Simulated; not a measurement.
# SrB2: what a guessed cell relaxes into

The task: take a trial cell of SrB2 to zero force and stress.

Program: an electronic-structure code. Level of theory: DFT PBE, scalar-relativistic, plane waves, PAW. These are calculated values, not measurements.

1 further run of the same task is left out (it didn't finish).

## (1) The structure to begin with

Symmetry: Fd-3m, No. 227, cubic system. The conventional cell has a = 7.098 Å, b = 7.098 Å, c = 7.098 Å, α = 90.00°, β = 90.00°, γ = 90.00°. Sr (site symmetry -43m) has 12 B at 2.94 Å and 4 Sr at 3.07 Å as nearest neighbours. Around B (site symmetry -3m) lie 6 B at 2.51 Å and 6 Sr at 2.94 Å.

Structure file:

```xyz
6
Lattice="0.0000 3.5490 3.5490 3.5490 0.0000 3.5490 3.5490 3.5490 0.0000" Properties=species:S:1:pos:R:3 pbc="T T T"
Sr    5.3235    5.3235    5.3235
Sr    3.5490    3.5490    3.5490
B     2.6618    2.6618    0.8873
B     2.6618    0.8873    2.6618
B     0.8873    0.8873    0.8873
B     0.8873    2.6618    2.6618
```

Recipe of the guess: species swapped into a database cell of DyCo2 (Fd-3m, No. 227), with Sr on the Dy sites and B on the Co sites. Lengths come from tabulated atomic sizes and are only a guess.

## (2) A first look at the guess

input.yaml

```yaml
crystal:
  lattice:
    - [0.0, 3.54901279, 3.54901279]
    - [3.54901279, 0.0, 3.54901279]
    - [3.54901279, 3.54901279, 0.0]
  atoms:
    - { symbol: Sr, position: [0.75, 0.75, 0.75] }
    - { symbol: Sr, position: [0.5, 0.5, 0.5] }
    - { symbol: B, position: [0.125, 0.125, 0.625] }
    - { symbol: B, position: [0.125, 0.625, 0.125] }
    - { symbol: B, position: [0.125, 0.125, 0.125] }
    - { symbol: B, position: [0.625, 0.125, 0.125] }
basis:
  ecutwfc: 420
kpoints:
  mp_grid: { grid: [4, 4, 4] }
hamiltonian:
  xc: pbe
scf:
  occupations: { method: gaussian, width: 0.1 }
  lower_state_search: "off"
output:
  forces: true
  stress: true
  eigenvalues: true
```

Command:

```bash
$ dft run input.yaml --threads 1 --pin off --max-ram 2560MiB --backend cpu --events-out ev --progress --plain --runs-dir out
```

Log:

```text
[... 31 lines left out ...]
SCF 1 converged in 6 iterations: F = -7705.121295 eV  dr2 = 6.41e-9
SCF converged after 6 iterations
Free energy (F): -7705.121295 eV
Harris-Foulkes:  -7705.121295 eV  (|F-HF|=1.73e-9)
Internal energy: -7705.096173 eV  (E = F + TS)
E sigma→0 (E₀):  -7705.108734 eV
Entropy (-TS):   -0.025122 eV (-4.187 meV/atom)
Fermi energy:    9.101434 eV
--- Per-component energies (eV) ---
  E_band       = -97.296167
  E_kinetic    = 654.658676
  E_local      = -1180.497631  (includes V_loc(G=0)·N_el)
  E_nonlocal   = 455.016585
  E_hartree    = 265.403431
  E_xc         = -467.440309
  E_vxc        = -466.954018  (∫ρ·V_xc dr)
  E_paw        = -5702.189881  (= ΣΔE_a)
  E_vpaw       = -90.326937  (= ΣTr[D̂ρ^β])
  E_aug_tail   = -0.000009  (compensation charges beyond the density's cutoff)
  E_ewald      = -1730.047036
  E_smearing   = -0.025122  (= −TS)
  E_closure    = -0.000000  (closes the sum)
  Σ components = -7705.121295   (vs F -7705.121295, Δ=0.00e0)
--- Forces (eV/Å), atoms counted from 1 ---
  atom   1  Sr    -0.00000000    -0.00000000     0.00000000
  atom   2  Sr    -0.00000000     0.00000000    -0.00000000
  atom   3  B      0.00000000    -0.00000000    -0.00000000
  atom   4  B      0.00000000    -0.00000000     0.00000000
  atom   5  B      0.00000000    -0.00000000     0.00000000
  atom   6  B      0.00000000    -0.00000000     0.00000000
  max |Σ_I F_I| component: 8.33e-17 eV/Å
--- Stress (GPa, compression-positive) ---
       -7.146806       0.000000       0.000000
        0.000000      -7.146806       0.000000
       -0.000000       0.000000      -7.146806
  P = ⅓ Tr σ = -7.1468 GPa (-71.468 kbar)
--- Band table (eV; the first three rows and the last of 8) ---
  k-point 0: bands = ["-25.3425", "-24.8757", "-7.7420", "-7.7420", "-7.7420", "-6.9419", "-6.9419", "-6.9419", "-0.2719", "5.5415", "6.1175", "6.1175", "6.1175", "7.2197", "7.2197", "7.2888", "7.2888", "7.2888", "14.3750", "14.7007", "14.7007", "14.7007"]
  k-point 1: bands = ["-25.2945", "-24.9256", "-7.8334", "-7.8245", "-7.8245", "-6.9166", "-6.8548", "-6.8548", "0.3180", "3.7230", "5.4214", "5.4214", "6.4419", "7.5427", "7.5427", "8.6622", "8.6622", "9.0267", "13.0547", "13.0547", "13.7630", "15.1350"]
  k-point 2: bands = ["-25.2276", "-24.9945", "-7.9370", "-7.8939", "-7.8939", "-6.8643", "-6.7811", "-6.7811", "1.2847", "2.3242", "5.0947", "5.0947", "6.3944", "7.8729", "7.8729", "10.2778", "10.2778", "11.4739", "11.4739", "12.0093", "12.5301", "12.7000"]
  k-point 7: bands = ["-25.1117", "-25.1117", "-8.0803", "-8.0803", "-7.3726", "-7.3726", "-6.6352", "-6.6352", "1.8289", "1.8289", "4.8562", "4.8562", "8.1494", "8.1494", "8.4996", "8.4996", "10.7189", "10.7189", "11.9593", "11.9593", "12.9565", "12.9565"]
```

Run time: 0.92 s. Hardware: 1 thread of Intel Xeon Platinum 8488C (Sapphire Rapids), shared host; peak memory 0.37 GiB.

Read-out: pressure -7.1 GPa, largest force 0.00 eV/Å, gap on this mesh none (metal). A guess like this is first relaxed loosely on the coarse mesh.

## (3) A loose first relaxation

Edit input.yaml of step 2 so:

```diff
@@ -25 +25,6 @@
   eigenvalues: true
+relax:
+  adjacent_minimum: "off"
+  f_tol: 0.04
+  max_steps: 70
+  cell: { stress_tol: 0.4 }
```

Command:

```bash
$ dft run input.yaml --threads 1 --pin off --max-ram 2560MiB --backend cpu --events-out ev --progress --plain --runs-dir out
```

Log:

```text
Warning: RAYON_NUM_THREADS=1 ignored (pool sized by the plan → 1); use --threads N
Engine: dft, x86_64-unknown-linux-gnu
Pseudopotentials: kind: paw
Pseudopotential: Sr, paw, valence charge 10, recommended cutoff 420 eV (normal), Sr.paw
Pseudopotential: B, paw, valence charge 3, recommended cutoff 420 eV (normal), B.paw
Functional definition: PBE
  parameter kappa = 0.804
  parameter beta = 0.06672455060314922
  exchange = pbe_x(kappa = kappa, mu = beta*pi^2/3)
  correlation = pbe_c(beta = beta)
Crystal: 6 atoms, lattice volume = 89.403 Å³
Basis set: ecut = 420 eV, 1807 PW (Γ), exchange–correlation on 72×72×72 points (8 copies of the dense FFT grid, shifted against one another)
Bands: 22, of which v1, the nominal top of the filled ones, is band 16 counted from 1 (15 counted from 0)
Symmetry: 48 space group operations
Space group: Fd-3m (ITA 227), of the structure as read, at distance tolerance 4.5e-5 Å
k-points: 8 of 64
Non-local potential: Sr, projectors of the file, l = 0: 3, l = 1: 2, l = 2: 2
Non-local potential: B, projectors of the file, l = 0: 2, l = 1: 2, l = 2: 1
PAW form: soft (Blöchl's): semilocal exchange-correlation on the pseudo side does not see the compensation charge
PAW one-centre angular grid: Sr, 110 points (default); XC on 64 Gauss nodes
PAW one-centre angular grid: B, 110 points (default); XC on 64 Gauss nodes
Initial density: superposition of atomic densities (neutral atoms: chi_scale 0, normalization atom), corrected by the library's trained network
Initial wavefunctions: pseudopotential atomic-orbital guess
Functional: x = pbe(κ = 0.804, μ = 0.2195149727645171), c = pbe(β = 0.06672455060314922)
SCF iter   1: F=—  HF=-7705.124316 eV  |F-HF|=—  |Δ(HF+E_count)|=         —  Δρ=3.07e-3  dr2=9.89e-3  ethr=1.77e-3  ⟨swp⟩=10.6  Hψ=1220  notcnv=0
preconditioner: auto → Kerker (q_TF=auto, 2.299 Å⁻¹)  [metal: Δε(μ)=0.077 eV  Ē_g=11.911 eV  σ=0.100 eV  W_gap=0.38  n_scr=14 (ndim 8)  ℏωp=20.8 eV  f_vac=0.000  D(μ)=5.07/eV (n_scr^D=58)]
SCF iter   2: F=—  HF=-7705.122180 eV  |F-HF|=—  |Δ(HF+E_count)|=   2.14e-3  Δρ=1.93e-3  dr2=4.12e-3  ethr=3.09e-5  ⟨swp⟩=2.0  Hψ=319  notcnv=0
SCF iter   3: F=—  HF=-7705.121287 eV  |F-HF|=—  |Δ(HF+E_count)|=   8.92e-4  Δρ=3.91e-4  dr2=9.47e-5  ethr=1.29e-5  ⟨swp⟩=2.8  Hψ=272  notcnv=0
SCF iter   4: F=—  HF=-7705.121293 eV  |F-HF|=—  |Δ(HF+E_count)|=   5.53e-6  Δρ=1.45e-4  dr2=1.38e-5  ethr=2.96e-7  ⟨swp⟩=2.4  Hψ=233  notcnv=0
SCF iter   5: F=—  HF=-7705.121295 eV  |F-HF|=—  |Δ(HF+E_count)|=   1.72e-6  Δρ=1.48e-5  dr2=1.74e-7  ethr=4.31e-8  ⟨swp⟩=2.4  Hψ=249  notcnv=0
SCF iter   6: F=-7705.121295 eV  HF=-7705.121295 eV  |F-HF|=1.73e-9  |Δ(HF+E_count)|=   4.57e-8  Δρ=2.67e-6  dr2=6.43e-9  ethr=3.13e-10  ⟨swp⟩=8.8  Hψ=928  notcnv=0
SCF 1 converged in 6 iterations: F = -7705.121295 eV  dr2 = 6.43e-9
relax step   1: F+E_penalty+E_count = -7705.12129467 eV  Δ(F+E_penalty+E_count) = +0.000e0 eV  max|allowed force component| = 3.238e-17 eV/Å  Δτ_max = 0.0000 Å  P = -7.147 GPa  Ω = 89.403 Å³  (6 SCF iters, dr2 threshold 1.00e-7 eV, accepted)
Crystal: 6 atoms, lattice volume = 76.955 Å³
Basis set: ecut = 420 eV, 1459 PW (Γ), exchange–correlation on 72×72×72 points (8 copies of the dense FFT grid, shifted against one another)
Initial density: handed on by an earlier stage of this run
Initial wavefunctions: those handed on with the density
iter 1 solved again at ethr=4.96e-5 eV; its pass at ethr=3.10e-3 eV (dr2=1.59e-2 eV) is discarded
SCF iter   1: F=—  HF=-7705.286848 eV  |F-HF|=—  |Δ(HF+E_count)|=         —  Δρ=5.24e-3  dr2=1.65e-2  ethr=4.96e-5  ⟨swp⟩=1.6  Hψ=1240  notcnv=0
preconditioner: auto → Kerker (q_TF=auto, 2.357 Å⁻¹)  [metal: Δε(μ)=0.048 eV  Ē_g=12.279 eV  σ=0.100 eV  W_gap=0.25  n_scr=14 (ndim 8)  ℏωp=22.4 eV  f_vac=0.000  D(μ)=5.35/eV (n_scr^D=58)]
SCF iter   2: F=—  HF=-7705.282596 eV  |F-HF|=—  |Δ(HF+E_count)|=   4.25e-3  Δρ=2.97e-3  dr2=6.00e-3  ethr=4.96e-5  ⟨swp⟩=1.0  Hψ=176  notcnv=0
SCF iter   3: F=—  HF=-7705.280421 eV  |F-HF|=—  |Δ(HF+E_count)|=   2.17e-3  Δρ=3.84e-4  dr2=1.45e-4  ethr=1.87e-5  ⟨swp⟩=2.5  Hψ=306  notcnv=0
SCF iter   4: F=—  HF=-7705.280435 eV  |F-HF|=—  |Δ(HF+E_count)|=   1.36e-5  Δρ=6.51e-5  dr2=2.02e-6  ethr=4.52e-7  ⟨swp⟩=2.1  Hψ=250  notcnv=0
SCF iter   5: F=-7705.280436 eV  HF=-7705.280436 eV  |F-HF|=3.60e-8  |Δ(HF+E_count)|=   9.72e-7  Δρ=2.06e-5  dr2=2.10e-7  ethr=1.87e-9  ⟨swp⟩=7.1  Hψ=912  notcnv=0
SCF 2 converged in 5 iterations: F = -7705.280436 eV  dr2 = 2.10e-7
relax step   2: F+E_penalty+E_count = -7705.28043555 eV  Δ(F+E_penalty+E_count) = -1.591e-1 eV  max|allowed force component| = 1.403e-16 eV/Å  Δτ_max = 0.0000 Å  P = +4.794 GPa  Ω = 76.955 Å³  energy of the carried Pulay correction = +5.989e-3 eV  (5 SCF iters, dr2 threshold 6.00e-7 eV, accepted)
Crystal: 6 atoms, lattice volume = 81.511 Å³
Basis set: ecut = 420 eV, 1639 PW (Γ), exchange–correlation on 72×72×72 points (8 copies of the dense FFT grid, shifted against one another)
iter 1 solved again at ethr=7.96e-6 eV; its pass at ethr=3.10e-3 eV (dr2=2.55e-3 eV) is discarded
SCF iter   1: F=—  HF=-7705.333248 eV  |F-HF|=—  |Δ(HF+E_count)|=         —  Δρ=2.17e-3  dr2=2.79e-3  ethr=7.96e-6  ⟨swp⟩=2.2  Hψ=1149  notcnv=0
preconditioner: auto → Kerker (q_TF=auto, 2.335 Å⁻¹)  [metal: Δε(μ)=0.077 eV  Ē_g=12.135 eV  σ=0.100 eV  W_gap=0.37  n_scr=14 (ndim 8)  ℏωp=21.8 eV  f_vac=0.000  D(μ)=5.07/eV (n_scr^D=58)]
SCF iter   2: F=—  HF=-7705.332553 eV  |F-HF|=—  |Δ(HF+E_count)|=   6.95e-4  Δρ=1.23e-3  dr2=1.01e-3  ethr=7.96e-6  ⟨swp⟩=1.0  Hψ=176  notcnv=0
SCF iter   3: F=—  HF=-7705.332219 eV  |F-HF|=—  |Δ(HF+E_count)|=   3.34e-4  Δρ=1.69e-4  dr2=2.42e-5  ethr=3.16e-6  ⟨swp⟩=2.9  Hψ=327  notcnv=0
SCF iter   4: F=—  HF=-7705.332242 eV  |F-HF|=—  |Δ(HF+E_count)|=   2.34e-5  Δρ=2.96e-5  dr2=6.59e-7  ethr=7.56e-8  ⟨swp⟩=2.2  Hψ=271  notcnv=0
SCF iter   5: F=-7705.332243 eV  HF=-7705.332243 eV  |F-HF|=4.82e-9  |Δ(HF+E_count)|=   1.42e-7  Δρ=1.01e-5  dr2=5.92e-8  ethr=1.87e-9  ⟨swp⟩=6.5  Hψ=869  notcnv=0
SCF 3 converged in 5 iterations: F = -7705.332243 eV  dr2 = 5.92e-8
relax step   3: F+E_penalty+E_count = -7705.33224263 eV  Δ(F+E_penalty+E_count) = -5.181e-2 eV  max|allowed force component| = 1.573e-16 eV/Å  Δτ_max = 0.0000 Å  P = -0.719 GPa  Ω = 81.511 Å³  energy of the carried Pulay correction = +3.696e-3 eV  (5 SCF iters, dr2 threshold 6.00e-7 eV, accepted)
Crystal: 6 atoms, lattice volume = 80.852 Å³
Basis set: ecut = 420 eV, 1591 PW (Γ), exchange–correlation on 72×72×72 points (8 copies of the dense FFT grid, shifted against one another)
iter 1 solved again at ethr=1.25e-7 eV; its pass at ethr=3.10e-3 eV (dr2=4.00e-5 eV) is discarded
SCF iter   1: F=—  HF=-7705.334108 eV  |F-HF|=—  |Δ(HF+E_count)|=         —  Δρ=2.92e-4  dr2=5.23e-5  ethr=1.25e-7  ⟨swp⟩=3.2  Hψ=1121  notcnv=0
preconditioner: auto → Kerker (q_TF=auto, 2.338 Å⁻¹)  [metal: Δε(μ)=0.070 eV  Ē_g=12.148 eV  σ=0.100 eV  W_gap=0.35  n_scr=14 (ndim 8)  ℏωp=21.9 eV  f_vac=0.000  D(μ)=5.14/eV (n_scr^D=58)]
SCF iter   2: F=—  HF=-7705.334101 eV  |F-HF|=—  |Δ(HF+E_count)|=   6.99e-6  Δρ=1.63e-4  dr2=1.83e-5  ethr=1.25e-7  ⟨swp⟩=1.0  Hψ=176  notcnv=0
SCF iter   3: F=-7705.334094 eV  HF=-7705.334094 eV  |F-HF|=2.16e-7  |Δ(HF+E_count)|=   6.45e-6  Δρ=2.14e-5  dr2=5.37e-7  ethr=1.87e-9  ⟨swp⟩=4.6  Hψ=972  notcnv=0
SCF 4 converged in 3 iterations: F = -7705.334094 eV  dr2 = 5.37e-7
relax step   4: F+E_penalty+E_count = -7705.33409395 eV  Δ(F+E_penalty+E_count) = -1.851e-3 eV  max|allowed force component| = 1.465e-16 eV/Å  Δτ_max = 0.0000 Å  P = -0.018 GPa  Ω = 80.852 Å³  energy of the carried Pulay correction = +4.020e-3 eV  (3 SCF iters, dr2 threshold 6.00e-7 eV, accepted)
Initial wavefunctions: pseudopotential atomic-orbital guess (no wavefunctions were taken with the density)
iter 1 solved again at ethr=5.50e-7 eV; its pass at ethr=3.10e-3 eV (dr2=1.76e-4 eV) is discarded
SCF iter   1: F=—  HF=-7705.331225 eV  |F-HF|=—  |Δ(HF+E_count)|=         —  Δρ=1.03e-4  dr2=1.52e-6  ethr=5.50e-7  ⟨swp⟩=3.2  Hψ=1667  notcnv=0
preconditioner: auto → Kerker (q_TF=auto, 2.338 Å⁻¹)  [metal: Δε(μ)=0.071 eV  Ē_g=12.149 eV  σ=0.100 eV  W_gap=0.35  n_scr=14 (ndim 8)  ℏωp=21.9 eV  f_vac=0.000  D(μ)=5.13/eV (n_scr^D=58)]
SCF iter   2: F=—  HF=-7705.331233 eV  |F-HF|=—  |Δ(HF+E_count)|=   8.28e-6  Δρ=5.62e-5  dr2=4.55e-7  ethr=4.75e-9  ⟨swp⟩=2.4  Hψ=304  notcnv=0
SCF iter   3: F=—  HF=-7705.331236 eV  |F-HF|=—  |Δ(HF+E_count)|=   2.71e-6  Δρ=4.40e-6  dr2=1.28e-8  ethr=1.42e-9  ⟨swp⟩=2.0  Hψ=242  notcnv=0
SCF iter   4: F=-7705.331236 eV  HF=-7705.331236 eV  |F-HF|=4.78e-10  |Δ(HF+E_count)|=   1.58e-9  Δρ=1.18e-6  dr2=7.03e-10  ethr=1.20e-11  ⟨swp⟩=7.0  Hψ=818  notcnv=0
SCF 5 converged in 4 iterations: F = -7705.331236 eV  dr2 = 7.03e-10
relax step   5: F+E_penalty+E_count = -7705.33123578 eV  Δ(F+E_penalty+E_count) = +2.858e-3 eV  max|allowed force component| = 1.419e-16 eV/Å  Δτ_max = 0.0000 Å  P = -0.055 GPa  Ω = 80.852 Å³  stress off target by 5.48e-2 GPa  SCF on the basis re-selected at this cell (its energy is not comparable with the rows above)  (4 SCF iters)
basis re-selected at this cell: Δ(F+E_penalty+E_count) = +2.858e-3 eV, ΔP = -0.036 GPa vs the last step (what re-selecting the basis moved, of the pressure what is left beyond the Pulay correction that the steps carried, after the strain that the cell walked since its last selection, with what the two solves' SCF thresholds leave and, on support functions, any second-order correction that the steps lacked; it is no measure of the basis error at this ecutwfc). This SCF's stress stands 5.48e-2 GPa from its target on what of the cell is left free (relax.cell.stress_tol is 4.00e-1 GPa) and its largest allowed force component is 1.42e-16 eV/Å (relax.f_tol is 4.00e-2 eV/Å): within both
SCF converged after 4 iterations
Free energy (F): -7705.331236 eV
Harris-Foulkes:  -7705.331236 eV  (|F-HF|=4.78e-10)
Internal energy: -7705.305578 eV  (E = F + TS)
E sigma→0 (E₀):  -7705.318407 eV
Entropy (-TS):   -0.025658 eV (-4.276 meV/atom)
Fermi energy:    10.357685 eV
--- Per-component energies (eV) ---
  E_band       = -58.368086
  E_kinetic    = 665.901145
  E_local      = -1109.903135  (includes V_loc(G=0)·N_el)
  E_nonlocal   = 454.732985
  E_hartree    = 246.884593
  E_xc         = -471.502619
  E_vxc        = -472.414190  (∫ρ·V_xc dr)
  E_paw        = -5702.414564  (= ΣΔE_a)
  E_vpaw       = -90.453906  (= ΣTr[D̂ρ^β])
  E_aug_tail   = -0.000011  (compensation charges beyond the density's cutoff)
  E_ewald      = -1789.003972
  E_smearing   = -0.025658  (= −TS)
  E_closure    = 0.000000  (closes the sum)
  Σ components = -7705.331236   (vs F -7705.331236, Δ=0.00e0)
--- Forces (eV/Å), atoms counted from 1 ---
  atom   1  Sr    -0.00000000    -0.00000000    -0.00000000
  atom   2  Sr     0.00000000     0.00000000     0.00000000
  atom   3  B      0.00000000     0.00000000    -0.00000000
  atom   4  B      0.00000000     0.00000000     0.00000000
  atom   5  B      0.00000000    -0.00000000     0.00000000
  atom   6  B      0.00000000     0.00000000     0.00000000
  max |Σ_I F_I| component: 3.70e-17 eV/Å
--- Stress (GPa, compression-positive) ---
       -0.054784      -0.000000      -0.000000
       -0.000000      -0.054784      -0.000000
       -0.000000      -0.000000      -0.054784
  P = ⅓ Tr σ = -0.0548 GPa (-0.548 kbar)
--- Band table (eV; the first three rows and the last of 8) ---
  k-point 0: bands = ["-23.9917", "-23.3379", "-6.4737", "-6.4737", "-6.4737", "-5.4948", "-5.4948", "-5.4948", "0.4799", "6.3098", "7.4022", "7.4022", "7.4022", "8.1094", "8.1094", "8.3912", "8.3912", "8.3912", "16.3700", "16.4849", "16.4849", "16.4849"]
  k-point 1: bands = ["-23.9251", "-23.4086", "-6.6178", "-6.5860", "-6.5860", "-5.4483", "-5.3732", "-5.3732", "1.1682", "4.6438", "6.5247", "6.5247", "7.4377", "8.6078", "8.6078", "9.8545", "9.8545", "10.2913", "14.6178", "14.6178", "15.4191", "16.8757"]
  k-point 2: bands = ["-23.8319", "-23.5058", "-6.7753", "-6.6785", "-6.6785", "-5.3572", "-5.2720", "-5.2720", "2.2501", "3.1873", "6.1824", "6.1824", "7.3815", "8.9244", "8.9244", "11.5602", "11.5602", "13.0504", "13.0504", "13.4344", "13.9475", "14.4142"]
  k-point 7: bands = ["-23.6702", "-23.6702", "-6.9359", "-6.9359", "-6.0230", "-6.0230", "-5.0725", "-5.0725", "2.7149", "2.7149", "6.0480", "6.0480", "9.2287", "9.2287", "9.6608", "9.6608", "11.9360", "11.9360", "13.6470", "13.6470", "14.3939", "14.3939"]
--- Relaxed structure (4 steps of the walk, 4 accepted, 1 SCFs on fresh bases) ---
  F+E_penalty+E_count = -7705.33123578 eV   max|allowed force component| = 1.419e-16 eV/Å   (the final SCF, on the basis selected at the relaxed cell)
  cell:  # Å, volume = 80.8523 Å³
    - [1.5190577908176333e-33, 3.4320544579601817, 3.4320544579601817]
    - [3.4320544579601817, 4.008624681398223e-34, 3.4320544579601817]
    - [3.4320544579601817, 3.4320544579601817, 8.053076267615452e-34]
  atoms:
    - { symbol: Sr, position: [0.7500000000000001, 0.7500000000000001, 0.7500000000000001] }
    - { symbol: Sr, position: [0.5, 0.5, 0.5] }
    - { symbol: B, position: [0.125, 0.125, 0.625] }
    - { symbol: B, position: [0.125, 0.625, 0.125] }
    - { symbol: B, position: [0.125, 0.125, 0.125] }
    - { symbol: B, position: [0.625, 0.125, 0.125] }
```

Wall time 4.2 s (1 thread of Intel Xeon Platinum 8488C (Sapphire Rapids), shared host); peak memory 0.4 GiB.

Relaxation path:

| step | E - E(step 1) (eV/cell) | largest force component (eV/Å) | pressure (GPa) | volume (Å³) |
| --- | --- | --- | --- | --- |
| 1 | 0.0000 | 0.0000 | -7.15 | 89.40 |
| 2 | -0.1591 | 0.0000 | 4.79 | 76.95 |
| 3 | -0.2109 | 0.0000 | -0.72 | 81.51 |
| 4 | -0.2128 | 0.0000 | -0.02 | 80.85 |
| 5 | -0.2099 | 0.0000 | -0.05 | 80.85 |

Step 1 is the start. Step 5 repeats the geometry before it on a plane-wave basis chosen anew for that cell, so its energy need not be comparable with the rows above.

Lengths and angles in the start's conventional setting:

|  | before | after | change |
| --- | --- | --- | --- |
| a (Å) | 7.098 | 6.864 | -3.3 % |
| b (Å) | 7.098 | 6.864 | -3.3 % |
| c (Å) | 7.098 | 6.864 | -3.3 % |
| volume (Å³/atom) | 14.90 | 13.48 | -9.6 % |
| shortest distance (Å) | 2.510 | 2.427 | -3.3 % |
| space group (0.01 Å) | Fd-3m | Fd-3m | same |

The run keeps the 48 symmetry operations of the start, so it could not have lowered the symmetry.

(Continued in part 2 of 2.)
